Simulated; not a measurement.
# NaB: a listed cell, distorted in several ways

A set of self-consistent runs on NaB under moves of single atoms, further strains and shifts, distortions that keep the symmetry, other functionals, to map its energy surface near the listed cell.

Program: an electronic-structure code. Level of theory: DFT PBE, scalar-relativistic, plane waves, PAW. These are calculated values, not measurements.

### Step 1. The system as given

Symmetry: Fm-3m, No. 225, cubic system. Conventional cell: a = 5.368 Å, b = 5.368 Å, c = 5.368 Å, α = 90.00°, β = 90.00°, γ = 90.00°. Na (site symmetry m-3m) has 6 B at 2.68 Å as nearest neighbours. B (site symmetry m-3m) is surrounded by 6 Na at 2.68 Å.

As a file:

```cif
data_structure
_symmetry_space_group_name_H-M 'P 1'
_symmetry_Int_Tables_number 1
_cell_length_a 3.7956
_cell_length_b 3.7956
_cell_length_c 3.7956
_cell_angle_alpha 60.000
_cell_angle_beta 60.000
_cell_angle_gamma 60.000
_cell_volume 38.66
loop_
_atom_site_label
_atom_site_type_symbol
_atom_site_fract_x
_atom_site_fract_y
_atom_site_fract_z
_atom_site_occupancy
Na1 Na 0.00000 0.00000 0.00000 1
B1 B 0.50000 0.50000 0.50000 1
```

The structure comes from the Materials Project (structure only).

### Step 2. A change within the space group

What differs from the listed cell: strain xx, yy, zz, yz, xz, xy = +4.4, +4.4, +4.4, +0.0, +0.0, +0.0 %.

Input file input.yaml:

```yaml
crystal:
  lattice:
    - [0.0, 2.8018787199, 2.8018787199]
    - [2.8018787199, 0.0, 2.8018787199]
    - [2.8018787199, 2.8018787199, 0.0]
  atoms:
    - { symbol: Na, position: [0.0, 0.0, 0.0] }
    - { symbol: B, position: [0.5, 0.5, 0.5] }
basis:
  ecutwfc: 420
kpoints:
  mp_grid: { grid: [14, 14, 14] }
hamiltonian:
  xc: pbe
scf:
  occupations: { method: gaussian, width: 0.1 }
output:
  forces: true
  stress: true
  eigenvalues: true
  populations: true
```

Output, cut to the lines that bear on the results:

```text
Warning: RAYON_NUM_THREADS=1 ignored (pool sized by the plan → 1); use --threads N
[...]
Pseudopotentials: kind: paw
Pseudopotential: Na, paw, valence charge 9, recommended cutoff 420 eV (normal), Na.paw
Pseudopotential: B, paw, valence charge 3, recommended cutoff 420 eV (normal), B.paw
Functional definition: PBE
[...]
Crystal: 2 atoms, lattice volume = 43.992 Å³
Basis set: ecut = 420 eV, 869 PW (Γ), exchange–correlation on 54×54×54 points (8 copies of the dense FFT grid, shifted against one another)
Bands: 10, of which v1, the nominal top of the filled ones, is band 6 counted from 1 (5 counted from 0)
Symmetry: 48 space group operations
Space group: Fm-3m (ITA 225), of the structure as read, at distance tolerance 3.5e-5 Å
k-points: 104 of 2744
[...]
SCF iter   1: F=—  HF=-1638.582575 eV  |F-HF|=—  |Δ(HF+E_count)|=         —  Δρ=2.10e-3  dr2=3.65e-3  ethr=1.77e-3  ⟨swp⟩=5.3  Hψ=5704  notcnv=0
[...]
SCF iter   6: F=-1638.581706 eV  HF=-1638.581706 eV  |F-HF|=9.74e-9  |Δ(HF+E_count)|=   1.09e-8  Δρ=4.87e-6  dr2=1.45e-8  ethr=8.15e-10  ⟨swp⟩=2.4  Hψ=3892  notcnv=0
[...]
SCF converged after 6 iterations
Free energy (F): -1638.581706 eV
[...]
E sigma→0 (E₀):  -1638.578323 eV
Entropy (-TS):   -0.006767 eV (-3.384 meV/atom)
Fermi energy:    1.966652 eV
[...]
--- Forces (eV/Å), atoms counted from 1 ---
  atom   1  Na    -0.00000000     0.00000000     0.00000000
  atom   2  B      0.00000000    -0.00000000    -0.00000000
[...]
--- Stress (GPa, compression-positive) ---
       -2.468514       0.000000       0.000000
        0.000000      -2.468514       0.000000
       -0.000000       0.000000      -2.468514
  P = ⅓ Tr σ = -2.4685 GPa (-24.685 kbar)
--- Band table (eV; the first three rows and the last of 104) ---
  k-point 0: bands = ["-49.3521", "-21.2696", "-21.2696", "-21.2696", "-4.8324", "4.0585", "4.0585", "4.0585", "8.1649", "11.6849"]
[...]
--- Löwdin populations: 2 sites ---
  site symbol       q [e]
     0     Na      8.3892
     1      B      3.5885
  spilling = 0.001865 (of n_electrons = 12.000000)
```

It took 1.7 s on 1 thread of an x86-64 CPU, shared host; peak memory 0.37 GiB.

Per atom:

| atom | Löwdin electrons |
| --- | --- |
| Na1 | 8.39 |
| B2 | 3.59 |

### Step 3. A distortion that keeps the symmetry

What differs from the listed cell: strain xx, yy, zz, yz, xz, xy = -2.9, -2.9, -2.9, +0.0, +0.0, +0.0 %.

Changes to input.yaml since step 2:

```diff
@@ -2,5 +2,5 @@
   lattice:
-    - [0.0, 2.8018787199, 2.8018787199]
-    - [2.8018787199, 0.0, 2.8018787199]
-    - [2.8018787199, 2.8018787199, 0.0]
+    - [0.0, 2.6056342186, 2.6056342186]
+    - [2.6056342186, 0.0, 2.6056342186]
+    - [2.6056342186, 2.6056342186, 0.0]
   atoms:
```

Output, cut to the lines that bear on the results:

```text
Warning: RAYON_NUM_THREADS=1 ignored (pool sized by the plan → 1); use --threads N
[...]
[... 4 set-up lines as earlier in the session ...]
[...]
Crystal: 2 atoms, lattice volume = 35.381 Å³
Basis set: ecut = 420 eV, 701 PW (Γ), exchange–correlation on 50×50×50 points (8 copies of the dense FFT grid, shifted against one another)
Bands: 10, of which v1, the nominal top of the filled ones, is band 6 counted from 1 (5 counted from 0)
[... 1 set-up line as earlier in the session ...]
Space group: Fm-3m (ITA 225), of the structure as read, at distance tolerance 3.3e-5 Å
k-points: 104 of 2744
[...]
SCF iter   1: F=—  HF=-1638.599530 eV  |F-HF|=—  |Δ(HF+E_count)|=         —  Δρ=4.27e-3  dr2=1.05e-2  ethr=1.77e-3  ⟨swp⟩=5.1  Hψ=5762  notcnv=0
[...]
SCF iter   6: F=-1638.596057 eV  HF=-1638.596057 eV  |F-HF|=2.82e-10  |Δ(HF+E_count)|=   4.91e-7  Δρ=2.97e-6  dr2=1.86e-9  ethr=8.33e-10  ⟨swp⟩=3.3  Hψ=4055  notcnv=0
[...]
SCF converged after 6 iterations
Free energy (F): -1638.596057 eV
[...]
E sigma→0 (E₀):  -1638.593607 eV
Entropy (-TS):   -0.004900 eV (-2.450 meV/atom)
Fermi energy:    3.273660 eV
[...]
--- Forces (eV/Å), atoms counted from 1 ---
  atom   1  Na    -0.00000000     0.00000000     0.00000000
  atom   2  B      0.00000000    -0.00000000    -0.00000000
[...]
--- Stress (GPa, compression-positive) ---
        2.965839       0.000000       0.000000
        0.000000       2.965839       0.000000
       -0.000000       0.000000       2.965839
  P = ⅓ Tr σ = 2.9658 GPa (29.658 kbar)
--- Band table (eV; the first three rows and the last of 104) ---
  k-point 0: bands = ["-47.7450", "-19.6625", "-19.6625", "-19.6625", "-4.1633", "5.8471", "5.8471", "5.8471", "11.6277", "13.8685"]
[...]
--- Löwdin populations: 2 sites ---
  site symbol       q [e]
     0     Na      8.3549
     1      B      3.6216
  spilling = 0.001958 (of n_electrons = 12.000000)
```

Run time: 2.2 s. Hardware: 1 thread of an x86-64 CPU, shared host; peak memory 0.37 GiB.

Per atom:

| atom | Löwdin electrons |
| --- | --- |
| Na1 | 8.35 |
| B2 | 3.62 |

### Step 4. Another functional, on a distorted cell: r2SCAN

Against the listed cell: strain xx, yy, zz, yz, xz, xy = -3.2, -3.2, -3.2, +0.0, +0.0, +0.0 %.

Input file input.yaml:

```yaml
crystal:
  lattice:
    - [0.0, 2.5981462241, 2.5981462241]
    - [2.5981462241, 0.0, 2.5981462241]
    - [2.5981462241, 2.5981462241, 0.0]
  atoms:
    - { symbol: Na, position: [0.0, 0.0, 0.0] }
    - { symbol: B, position: [0.5, 0.5, 0.5] }
basis:
  ecutwfc: 500
kpoints:
  mp_grid: { grid: [14, 14, 14] }
hamiltonian:
  xc: r2scan
scf:
  occupations: { method: gaussian, width: 0.1 }
output:
  forces: true
  stress: true
  eigenvalues: true
```

Output, cut to the lines that bear on the results:

```text
Warning: RAYON_NUM_THREADS=1 ignored (pool sized by the plan → 1); use --threads N
[...]
[... 1 set-up line as earlier in the session ...]
Pseudopotential: Na, paw, valence charge 9, recommended cutoff 500 eV (meta_gga), Na.paw
Pseudopotential: B, paw, valence charge 3, recommended cutoff 500 eV (meta_gga), B.paw
Functional definition: r2SCAN
[...]
Crystal: 2 atoms, lattice volume = 35.077 Å³
Basis set: ecut = 500 eV, 893 PW (Γ), exchange–correlation on 108×108×108 points (64 copies of the dense FFT grid, shifted against one another)
Bands: 10, of which v1, the nominal top of the filled ones, is band 6 counted from 1 (5 counted from 0)
[... 2 set-up lines as earlier in the session ...]
k-points: 104 of 2744
[...]
SCF iter   1: F=—  HF=-1641.388343 eV  |F-HF|=—  |Δ(HF+E_count)|=         —  Δρ=6.86e-3  dr2=8.11e-3  dr2_τ=5.00e-3  ethr=1.77e-3  ⟨swp⟩=5.0  Hψ=6046  notcnv=0
[...]
SCF iter   6: F=-1641.396780 eV  HF=-1641.396780 eV  |F-HF|=2.84e-11  |Δ(HF+E_count)|=   1.83e-8  Δρ=6.78e-7  dr2=6.19e-11  dr2_τ=3.62e-11  ethr=5.71e-11  ⟨swp⟩=2.9  Hψ=3909  notcnv=0
[...]
SCF converged after 6 iterations
Free energy (F): -1641.396780 eV
[...]
E sigma→0 (E₀):  -1641.394505 eV
Entropy (-TS):   -0.004550 eV (-2.275 meV/atom)
Fermi energy:    3.338431 eV
[...]
--- Forces (eV/Å), atoms counted from 1 ---
  atom   1  Na    -0.00000000     0.00000000     0.00000000
  atom   2  B      0.00000000    -0.00000000     0.00000000
[...]
--- Stress (GPa, compression-positive) ---
        3.004719       0.000000       0.000000
        0.000000       3.004719      -0.000000
       -0.000000       0.000000       3.004719
  P = ⅓ Tr σ = 3.0047 GPa (30.047 kbar)
--- Band table (eV; the first three rows and the last of 104) ---
  k-point 0: bands = ["-50.1700", "-20.5877", "-20.5877", "-20.5877", "-4.6786", "6.1409", "6.1409", "6.1409", "12.5850", "14.5251"]
[...]
```

It took 2.7 s on 1 thread of an x86-64 CPU, shared host; peak memory 0.45 GiB.

### Step 5. A change within a subgroup

Against the listed cell: strain xx, yy, zz, yz, xz, xy = +4.3, +4.3, +4.3, -6.0, +6.0, -6.0 %; atoms moved by 0.03 Å root mean square, at most 0.03 Å.

Input file input.yaml:

```yaml
crystal:
  lattice:
    - [0.0, 2.6373038728, 2.6373038729]
    - [2.9593681529, -0.32206428, 2.9593681529]
    - [2.6373038728, 2.6373038729, 0.0]
  atoms:
    - { symbol: Na, position: [-0.0032267797, 0.0096803391, -0.0032267797] }
    - { symbol: B, position: [0.5032267797, 0.4903196609, 0.5032267797] }
basis:
  ecutwfc: 420
kpoints:
  mp_grid: { grid: [12, 12, 12] }
hamiltonian:
  xc: pbe
scf:
  occupations: { method: gaussian, width: 0.1 }
output:
  forces: true
  stress: true
  eigenvalues: true
```

Output, cut to the lines that bear on the results:

```text
Warning: RAYON_NUM_THREADS=1 ignored (pool sized by the plan → 1); use --threads N
[...]
[... 4 set-up lines as earlier in the session ...]
[...]
Crystal: 2 atoms, lattice volume = 43.407 Å³
Basis set: ecut = 420 eV, 847 PW (Γ), exchange–correlation on 50×60×50 points (8 copies of the dense FFT grid, shifted against one another)
Bands: 10, of which v1, the nominal top of the filled ones, is band 6 counted from 1 (5 counted from 0)
Symmetry: 6 space group operations
Space group: R3m (ITA 160), of the structure as read, at distance tolerance 3.5e-5 Å
k-points: 189 of 1728 (time reversal used)
[...]
SCF iter   1: F=—  HF=-1638.603472 eV  |F-HF|=—  |Δ(HF+E_count)|=         —  Δρ=2.19e-3  dr2=3.26e-3  ethr=1.77e-3  ⟨swp⟩=5.3  Hψ=10401  notcnv=0
[...]
SCF iter   6: F=-1638.602967 eV  HF=-1638.602967 eV  |F-HF|=1.37e-8  |Δ(HF+E_count)|=   3.99e-8  Δρ=6.22e-6  dr2=2.36e-8  ethr=8.33e-10  ⟨swp⟩=5.2  Hψ=8330  notcnv=0
[...]
SCF converged after 6 iterations
Free energy (F): -1638.602967 eV
[...]
E sigma→0 (E₀):  -1638.599634 eV
Entropy (-TS):   -0.006666 eV (-3.333 meV/atom)
Fermi energy:    2.070055 eV
[...]
--- Forces (eV/Å), atoms counted from 1 ---
  atom   1  Na    -0.07938089     0.07938089    -0.07938089
  atom   2  B      0.07938330    -0.07938330     0.07938330
[...]
--- Stress (GPa, compression-positive) ---
       -2.585993      -0.333071       0.333071
       -0.333071      -2.585993      -0.333071
        0.333071      -0.333071      -2.585993
  P = ⅓ Tr σ = -2.5860 GPa (-25.860 kbar)
--- Band table (eV; the first three rows and the last of 189) ---
  k-point 0: bands = ["-49.2898", "-21.2060", "-21.2060", "-21.2048", "-4.7878", "3.4466", "4.5759", "4.5759", "7.6728", "10.9945"]
[...]
```

It took 3.4 s on 1 thread of an x86-64 CPU, shared host; peak memory 0.44 GiB.

(Continued in part 2 of 2.)
